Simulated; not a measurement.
# MgCdF4: what a guessed cell relaxes into, part 3 of 4

The task: take a trial cell of MgCdF4 to zero force and stress.

DFT PBE, scalar-relativistic, plane waves, PAW. The steps go on from the part before.

### Step 5. Another rough relaxation

The end of the coarse run is made exact in the group found at a tolerance of 0.06 Å and reduced to its primitive cell.

Input file input.yaml:

```yaml
crystal:
  lattice:
    - [5.1573314206, 0.0, 0.0]
    - [-2.5786657103, 4.466380026, 0.0]
    - [0.0, 0.0, 3.6167601911]
  atoms:
    - { symbol: Mg, position: [0.0, 0.0, 0.0] }
    - { symbol: Cd, position: [0.3333333333, 0.6666666667, 0.0] }
    - { symbol: F, position: [0.6666666667, 0.3333333333, 0.0] }
    - { symbol: F, position: [0.0183265352, 0.5091632676, 0.5] }
    - { symbol: F, position: [0.4908367324, 0.5091632676, 0.5] }
    - { symbol: F, position: [0.4908367324, 0.9816734648, 0.5] }
basis:
  ecutwfc: 420
kpoints:
  mp_grid: { grid: [6, 6, 6] }
hamiltonian:
  xc: pbe
scf:
  occupations: { method: gaussian, width: 0.1 }
  lower_state_search: "off"
output:
  forces: true
  stress: true
  eigenvalues: true
relax:
  adjacent_minimum: "off"
  f_tol: 0.04
  max_steps: 70
  cell: { stress_tol: 0.4 }
```

On the command line:

```bash
dft run input.yaml --threads 1 --pin off --max-ram 2560MiB --backend cpu --events-out ev --progress --plain --runs-dir out
```

Output:

```text
Warning: RAYON_NUM_THREADS=1 ignored (pool sized by the plan → 1); use --threads N
Engine: dft, aarch64-unknown-linux-gnu
Pseudopotentials: kind: paw
Pseudopotential: Mg, paw, valence charge 10, recommended cutoff 420 eV (normal), Mg.paw
Pseudopotential: Cd, paw, valence charge 20, recommended cutoff 420 eV (normal), Cd.paw
Pseudopotential: F, paw, valence charge 7, recommended cutoff 420 eV (normal), F.paw
Functional definition: PBE
  parameter kappa = 0.804
  parameter beta = 0.06672455060314922
  exchange = pbe_x(kappa = kappa, mu = beta*pi^2/3)
  correlation = pbe_c(beta = beta)
Crystal: 6 atoms, lattice volume = 83.311 Å³
Basis set: ecut = 420 eV, 1639 PW (Γ), exchange–correlation on 72×72×50 points (8 copies of the dense FFT grid, shifted against one another)
Bands: 35, of which v1, the nominal top of the filled ones, is band 29 counted from 1 (28 counted from 0)
Symmetry: 12 space group operations
Space group: P-6m2 (ITA 187), of the structure as read, at distance tolerance 4.4e-5 Å
k-points: 28 of 216 (time reversal used)
Non-local potential: Mg, projectors of the file, l = 0: 3, l = 1: 2, l = 2: 1
Non-local potential: Cd, projectors of the file, l = 0: 3, l = 1: 2, l = 2: 2, l = 3: 1
Non-local potential: F, projectors of the file, l = 0: 2, l = 1: 2, l = 2: 1
PAW form: soft (Blöchl's): semilocal exchange-correlation on the pseudo side does not see the compensation charge
PAW one-centre angular grid: Mg, 110 points (default); XC on 64 Gauss nodes
PAW one-centre angular grid: Cd, 590 points (default); XC on 64 Gauss nodes
PAW one-centre angular grid: F, 110 points (default); XC on 64 Gauss nodes
Initial density: superposition of atomic densities (neutral atoms: chi_scale 0, normalization atom), corrected by the library's trained network
Initial wavefunctions: pseudopotential atomic-orbital guess
Functional: x = pbe(κ = 0.804, μ = 0.2195149727645171), c = pbe(β = 0.06672455060314922)
SCF iter   1: F=—  HF=-13407.844618 eV  |F-HF|=—  |Δ(HF+E_count)|=         —  Δρ=8.65e-3  dr2=5.13e-2  ethr=1.77e-3  ⟨swp⟩=5.9  Hψ=3764  notcnv=0  defer=5
preconditioner: auto → LDOS  [metal: Δε(μ)=0.074 eV  Ē_g=12.421 eV  σ=0.100 eV  W_gap=0.37  n_scr=26 (ndim 8)  ℏωp=26.4 eV  f_vac=0.066  D(μ)=2.04/eV (n_scr^D=8)  β→1.0]
SCF iter   2: F=—  HF=-13407.838092 eV  |F-HF|=—  |Δ(HF+E_count)|=   6.53e-3  Δρ=3.56e-3  dr2=6.55e-3  ethr=8.84e-5  ⟨swp⟩=2.5  Hψ=1755  notcnv=0  defer=38
SCF iter   3: F=—  HF=-13407.839836 eV  |F-HF|=—  |Δ(HF+E_count)|=   1.74e-3  Δρ=2.46e-3  dr2=4.32e-3  ethr=1.13e-5  ⟨swp⟩=2.0  Hψ=1695  notcnv=0  defer=38
SCF iter   4: F=—  HF=-13407.839536 eV  |F-HF|=—  |Δ(HF+E_count)|=   3.00e-4  Δρ=9.74e-4  dr2=5.98e-4  ethr=7.45e-6  ⟨swp⟩=2.7  Hψ=1698  notcnv=0  defer=38
SCF iter   5: F=—  HF=-13407.839603 eV  |F-HF|=—  |Δ(HF+E_count)|=   6.74e-5  Δρ=2.89e-4  dr2=5.75e-5  ethr=1.03e-6  ⟨swp⟩=2.3  Hψ=1417  notcnv=0  defer=38
SCF iter   6: F=—  HF=-13407.839604 eV  |F-HF|=—  |Δ(HF+E_count)|=   2.97e-7  Δρ=6.68e-5  dr2=2.48e-6  ethr=9.91e-8  ⟨swp⟩=2.0  Hψ=1413  notcnv=0  defer=38
SCF iter   7: F=—  HF=-13407.839604 eV  |F-HF|=—  |Δ(HF+E_count)|=   2.67e-7  Δρ=2.45e-5  dr2=3.41e-7  ethr=4.28e-9  ⟨swp⟩=2.0  Hψ=1716  notcnv=0  defer=38
SCF iter   8: F=-13407.839604 eV  HF=-13407.839604 eV  |F-HF|=4.51e-9  |Δ(HF+E_count)|=   1.00e-8  Δρ=5.30e-6  dr2=1.74e-8  ethr=1.72e-10  ⟨swp⟩=8.5  Hψ=4137  notcnv=0
SCF 1 converged in 8 iterations: F = -13407.839604 eV  dr2 = 1.74e-8
relax step   1: F+E_penalty+E_count = -13407.83960394 eV  Δ(F+E_penalty+E_count) = +0.000e0 eV  max|allowed force component| = 1.073e-3 eV/Å  Δτ_max = 0.0000 Å  P = +0.185 GPa  Ω = 83.311 Å³  (8 SCF iters, dr2 threshold 1.00e-7 eV, accepted)
Initial density: handed on by an earlier stage of this run
Initial wavefunctions: pseudopotential atomic-orbital guess (no wavefunctions were taken with the density)
iter 1 solved again at ethr=1.96e-7 eV; its pass at ethr=3.10e-3 eV (dr2=1.14e-4 eV) is discarded
SCF iter   1: F=—  HF=-13407.839620 eV  |F-HF|=—  |Δ(HF+E_count)|=         —  Δρ=5.82e-6  dr2=2.13e-8  ethr=1.96e-7  ⟨swp⟩=3.0  Hψ=6257  notcnv=0
eigensolver tolerance schedule: the retry pair's looser diagonalisation over-reported the residual by 5345.10 of it (diagonalisation noise at 0.51 of the residual, at the tolerance the schedule requests for it); recorded, not acted on — ethr = c·dr2/N_el stays at c = 1.0e-1
preconditioner: auto → LDOS  [metal: Δε(μ)=0.046 eV  Ē_g=12.401 eV  σ=0.100 eV  W_gap=0.26  n_scr=26 (ndim 8)  ℏωp=26.4 eV  f_vac=0.068  D(μ)=2.57/eV (n_scr^D=20)  β→1.0]
SCF iter   2: F=—  HF=-13407.839604 eV  |F-HF|=—  |Δ(HF+E_count)|=   1.65e-5  Δρ=4.10e-6  dr2=9.29e-9  ethr=3.66e-11  ⟨swp⟩=3.1  Hψ=2180  notcnv=0
SCF iter   3: F=-13407.839604 eV  HF=-13407.839604 eV  |F-HF|=2.73e-10  |Δ(HF+E_count)|=   1.07e-9  Δρ=1.33e-6  dr2=1.27e-9  ethr=6.62e-12  ⟨swp⟩=3.5  Hψ=3846  notcnv=0
SCF 2 converged in 3 iterations: F = -13407.839604 eV  dr2 = 1.27e-9
relax step   2: F+E_penalty+E_count = -13407.83960395 eV  Δ(F+E_penalty+E_count) = -9.117e-9 eV  max|allowed force component| = 1.075e-3 eV/Å  Δτ_max = 0.0000 Å  P = +0.185 GPa  Ω = 83.311 Å³  stress off target by 2.52e-1 GPa  SCF on the basis re-selected at this cell (its energy is not comparable with the rows above)  (3 SCF iters)
basis re-selected at this cell: Δ(F+E_penalty+E_count) = -9.117e-9 eV, ΔP = +0.000 GPa vs the last step (what re-selecting the basis moved, of the pressure what is left beyond the Pulay correction that the steps carried, after the strain that the cell walked since its last selection, with what the two solves' SCF thresholds leave and, on support functions, any second-order correction that the steps lacked; it is no measure of the basis error at this ecutwfc). This SCF's stress stands 2.52e-1 GPa from its target on what of the cell is left free (relax.cell.stress_tol is 4.00e-1 GPa) and its largest allowed force component is 1.07e-3 eV/Å (relax.f_tol is 4.00e-2 eV/Å): within both
SCF converged after 3 iterations
Free energy (F): -13407.839604 eV
Harris-Foulkes:  -13407.839604 eV  (|F-HF|=2.73e-10)
Internal energy: -13407.826770 eV  (E = F + TS)
E sigma→0 (E₀):  -13407.833187 eV
Entropy (-TS):   -0.012834 eV (-2.139 meV/atom)
Fermi energy:    5.608941 eV
--- Per-component energies (eV) ---
  E_band       = -973.842630
  E_kinetic    = 1399.475253
  E_local      = -7484.642891  (includes V_loc(G=0)·N_el)
  E_nonlocal   = 424.693350
  E_hartree    = 3093.065494
  E_xc         = -521.497774
  E_vxc        = -663.596192  (∫ρ·V_xc dr)
  E_paw        = -5178.806554  (= ΣΔE_a)
  E_vpaw       = -835.910233  (= ΣTr[D̂ρ^β])
  E_aug_tail   = 0.008025  (compensation charges beyond the density's cutoff)
  E_ewald      = -5140.121673
  E_smearing   = -0.012834  (= −TS)
  E_closure    = -0.000000  (closes the sum)
  Σ components = -13407.839604   (vs F -13407.839604, Δ=0.00e0)
--- Forces (eV/Å), atoms counted from 1 ---
  atom   1  Mg     0.00000000    -0.00000000     0.00000000
  atom   2  Cd     0.00000000    -0.00000000     0.00000000
  atom   3  F      0.00000000     0.00000000     0.00000000
  atom   4  F      0.00093078     0.00053739     0.00000000
  atom   5  F     -0.00093078     0.00053739     0.00000000
  atom   6  F      0.00000000    -0.00107477     0.00000000
  max |Σ_I F_I| component: 1.84e-17 eV/Å
--- Stress (GPa, compression-positive) ---
        0.251749       0.000000       0.000000
        0.000000       0.251749       0.000000
        0.000000       0.000000       0.051738
  P = ⅓ Tr σ = 0.1851 GPa (1.851 kbar)
--- Band table (eV; the first three rows and the last of 28) ---
  k-point 0: bands = ["-95.5644", "-72.4964", "-56.7315", "-56.7315", "-56.4793", "-39.2702", "-39.2382", "-39.2382", "-16.2768", "-15.3116", "-15.3116", "-14.2627", "-1.8799", "-1.8125", "-1.8125", "-1.7967", "-1.7967", "1.4878", "1.6528", "1.9030", "1.9030", "3.7619", "3.7619", "3.7825", "3.7825", "4.0414", "4.2631", "4.7839", "4.7839", "5.0964", "10.1602", "10.5794", "10.5794", "14.5560", "14.5560"]
  k-point 1: bands = ["-95.5644", "-72.4964", "-56.7315", "-56.7315", "-56.4800", "-39.2709", "-39.2382", "-39.2382", "-16.2187", "-15.3141", "-15.3141", "-14.3017", "-1.9394", "-1.9394", "-1.7705", "-1.5975", "-1.5975", "0.8649", "1.9552", "1.9862", "1.9862", "3.0631", "3.0631", "4.0502", "4.1550", "4.1550", "4.2293", "4.9127", "4.9127", "5.4635", "10.2917", "10.5858", "10.5858", "13.1663", "14.8390"]
  k-point 2: bands = ["-95.5644", "-72.4964", "-56.7313", "-56.7313", "-56.4814", "-39.2722", "-39.2381", "-39.2381", "-16.0925", "-15.3190", "-15.3190", "-14.3904", "-1.9231", "-1.9231", "-1.5029", "-1.4773", "-1.4773", "0.4211", "1.4451", "2.1129", "2.1129", "2.4948", "2.4948", "4.0675", "4.3550", "4.3550", "4.7137", "4.9095", "4.9095", "6.2589", "9.4829", "10.6117", "10.6117", "12.3722", "15.5428"]
  k-point 27: bands = ["-95.5643", "-72.4963", "-56.7313", "-56.7313", "-56.4821", "-39.2729", "-39.2380", "-39.2380", "-15.8532", "-15.5099", "-15.3279", "-14.4372", "-1.8211", "-1.7868", "-1.4946", "-1.4543", "-1.3254", "0.2379", "1.5837", "2.1044", "2.2774", "2.3945", "2.5982", "3.1592", "3.5613", "4.4556", "4.4985", "4.6721", "5.6960", "7.2713", "9.4043", "9.4154", "10.4706", "14.2492", "14.6516"]
--- Relaxed structure (1 steps of the walk, 1 accepted, 1 SCFs on fresh bases) ---
  F+E_penalty+E_count = -13407.83960395 eV   max|allowed force component| = 1.075e-3 eV/Å   (the final SCF, on the basis selected at the relaxed cell)
  cell:  # Å, volume = 83.3106 Å³
    - [5.157331420614268, 0.0, 0.0]
    - [-2.578665710307134, 4.466380025987644, 0.0]
    - [0.0, 0.0, 3.6167601911]
  atoms:
    - { symbol: Mg, position: [0.0, 0.0, 0.0] }
    - { symbol: Cd, position: [0.33333333333333326, 0.6666666666666666, 0.0] }
    - { symbol: F, position: [0.6666666666666665, 0.33333333333333326, 0.0] }
    - { symbol: F, position: [0.01832653520000005, 0.5091632676, 0.49999999999999994] }
    - { symbol: F, position: [0.4908367323999999, 0.5091632676, 0.49999999999999994] }
    - { symbol: F, position: [0.4908367323999999, 0.9816734647999998, 0.49999999999999994] }
```

Run time: 16 s. Hardware: 1 thread of Arm Neoverse V1, shared host; peak memory 0.35 GiB.

The steps of the relaxation:

```csv
step,E - E(step 1) (eV/cell),largest force component (eV/Å),pressure (GPa),volume (Å³)
1,0.0000,0.0011,0.19,83.31
2,0.0000,0.0011,0.19,83.31
```

Step 1 is the start. Step 2 repeats the geometry before it on a plane-wave basis chosen anew for that cell, so its energy need not be comparable with the rows above.

|  | before | after | change |
| --- | --- | --- | --- |
| a (Å) | 5.157 | 5.157 | 0.0 % |
| b (Å) | 5.157 | 5.157 | 0.0 % |
| c (Å) | 3.617 | 3.617 | 0.0 % |
| volume (Å³/atom) | 13.89 | 13.89 | 0.0 % |
| shortest distance (Å) | 2.291 | 2.291 | 0.0 % |
| space group (0.01 Å) | P-6m2 | P-6m2 | same |

Forces and stress were held to the start's 12 operations: a distortion of lower symmetry was not tested.

### Step 6. Spin check on a coarse mesh

Input file input.yaml:

```yaml
crystal:
  lattice:
    - [5.1573314206, 0.0, 0.0]
    - [-2.5786657103, 4.466380026, 0.0]
    - [0.0, 0.0, 3.6167601911]
  atoms:
    - { symbol: Mg, position: [0.0, 0.0, 0.0] }
    - { symbol: Cd, position: [0.3333333333, 0.6666666667, 0.0] }
    - { symbol: F, position: [0.6666666667, 0.3333333333, 0.0], spin: 1.0 }
    - { symbol: F, position: [0.0183265352, 0.5091632676, 0.5], spin: 1.0 }
    - { symbol: F, position: [0.4908367324, 0.5091632676, 0.5], spin: 1.0 }
    - { symbol: F, position: [0.4908367324, 0.9816734648, 0.5], spin: 1.0 }
basis:
  ecutwfc: 420
kpoints:
  mp_grid: { grid: [6, 6, 6] }
hamiltonian:
  xc: pbe
scf:
  occupations: { method: gaussian, width: 0.1 }
  lower_state_search: "off"
output:
  forces: true
  stress: true
  eigenvalues: true
  populations: true
magnetization:
  spin_polarized: true
```

On the command line:

```bash
dft run input.yaml --threads 1 --pin off --max-ram 2560MiB --backend cpu --events-out ev --progress --plain --runs-dir out
```

Output (excerpt; [...] marks lines left out):

```text
[...]
SCF converged after 21 iterations
Magnetization: 0.2463 μB (29.1231 up, 28.8769 down)
Absolute magnetization: 0.2777 μB (∫|ρ↑−ρ↓|, with the PAW one-centre terms)
Spin contamination: 0.0072 ħ² per cell (⟨S²⟩ above its minimum at these occupations)
[...]
        0.000000       0.540271       0.000000
        0.000000       0.000000      -0.248516
  P = ⅓ Tr σ = 0.2773 GPa (2.773 kbar)
--- Band table (eV; the first three rows and the last of 56) ---
[...]
--- Löwdin populations: 6 sites ---
  site symbol       q [e]    m [muB]
     0     Mg      8.6306     0.0021
     1     Cd     18.6083    -0.0037
     2      F      7.5253     0.1793
     3      F      7.6268     0.0245
     4      F      7.6268     0.0245
     5      F      7.6268     0.0245
  spilling = 0.006125 (of n_electrons = 58.000000)
```

Run time: 39 s. Hardware: 1 thread of Arm Neoverse V1, shared host; peak memory 0.39 GiB.

By site:

```csv
atom,moment in the atom's sphere (μB),Löwdin electrons
Mg1,0.00,8.63
Cd2,0.00,18.61
F3,0.18,7.53
F4,0.02,7.63
F5,0.02,7.63
F6,0.02,7.63
```

The Löwdin counts miss 0.36 of the 58 electrons, which the atomic orbitals do not span, so they are no charges.

The same cell is solved with trial moments on F. The largest site moment that stays is 0.18 μB and the cell's total 0.25 μB. The workflow keeps spin only above 0.25 μB on a site, so the next run goes without spin.

(Part 3 of 4 ends here.)
